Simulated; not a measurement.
The system is Fe3Se4.

```xyz
7
Lattice="3.5114 0.0000 0.0000 -1.7557 3.0410 0.0000 0.0000 0.0000 11.5845" Properties=species:S:1:pos:R:3 pbc="T T T"
Se    0.0000    2.0273   10.0125
Se    1.7557    1.0137    1.5720
Se    1.7557    1.0137    7.3114
Se    0.0000    2.0273    4.2731
Fe    0.0000    0.0000    8.7377
Fe    0.0000    0.0000    5.7922
Fe    0.0000    0.0000    2.8468
```

The cell comes from a database or a generator and needn't be the stable form of this composition.

- Program: an electronic-structure code
- Task: single point
- Functional: PBE
- Potentials or basis: built-in PAW
- Cutoff: 420 eV (not typed: the program's choice for these potentials)
- k mesh: 9 × 9 × 3
- Occupations: fermi-dirac, width 0.05 eV
- Spin: collinear spin, ferromagnetic start
- Starting moments: [0.0, 0.0, 0.0, 0.0, 3.0, 3.0, 3.0] μB

On this cell: pressure -0.1 GPa; largest force 0.124 eV/Å; net moment 5.41 μB per cell; site moments Se -0.01, +0.05; Fe +1.23, +2.70 μB; band gap on the k mesh none (metal or under the smearing width).

The same run follows on a disturbed copy (atoms moved at random, drawn with an rms of 0.05 Å):

```
Se Fe
1.0
     3.51145    0.00000    0.00000
    -1.75572    3.04100    0.00000
     0.00000    0.00000   11.58449
Se Fe
4 3
Direct
  0.34238 0.67508 0.86019
  0.67197 0.32292 0.13784
  0.66142 0.33831 0.63444
  0.32776 0.67934 0.36547
  0.99457 0.99118 0.75531
  0.99609 0.00629 0.49993
  0.00421 0.00607 0.24531
```

Task: What changes?

Result: The energy (extrapolated to zero smearing) moves by +6.6 meV/atom; pressure 1.0 GPa; largest force 0.507 eV/Å; net moment 5.31 μB per cell; site moments Se -0.01, +0.06, +0.05; Fe +1.11, +2.76, +1.16 μB; band gap on the k mesh none (metal or under the smearing width).

Forces on the atoms (eV/Å):
```
Se  -0.149 -0.273  0.401
Se  -0.224  0.285 -0.227
Se   0.092 -0.108 -0.352
Se   0.241 -0.155  0.331
Fe   0.072  0.371 -0.176
Fe  -0.073  0.050  0.018
Fe   0.040 -0.171  0.005
```

Stress tensor (GPa, compression positive):
```
 1.77 -0.27  0.23
-0.27  0.37 -0.85
 0.23 -0.85  0.77
```

Cost: of two timed runs behind this (PBE single point; inputs of 7 atoms), the shorter took 5.4 s of wall time and the longer 35 s, on 4 threads of AMD EPYC 9R45 (Zen 5). Launch command: `dft run input.yaml --threads 4 --pin off --max-ram 10240MiB --backend cpu --events-out ev --progress --plain --runs-dir out`. The hosts were shared, so the times are rough. The program was a development build.
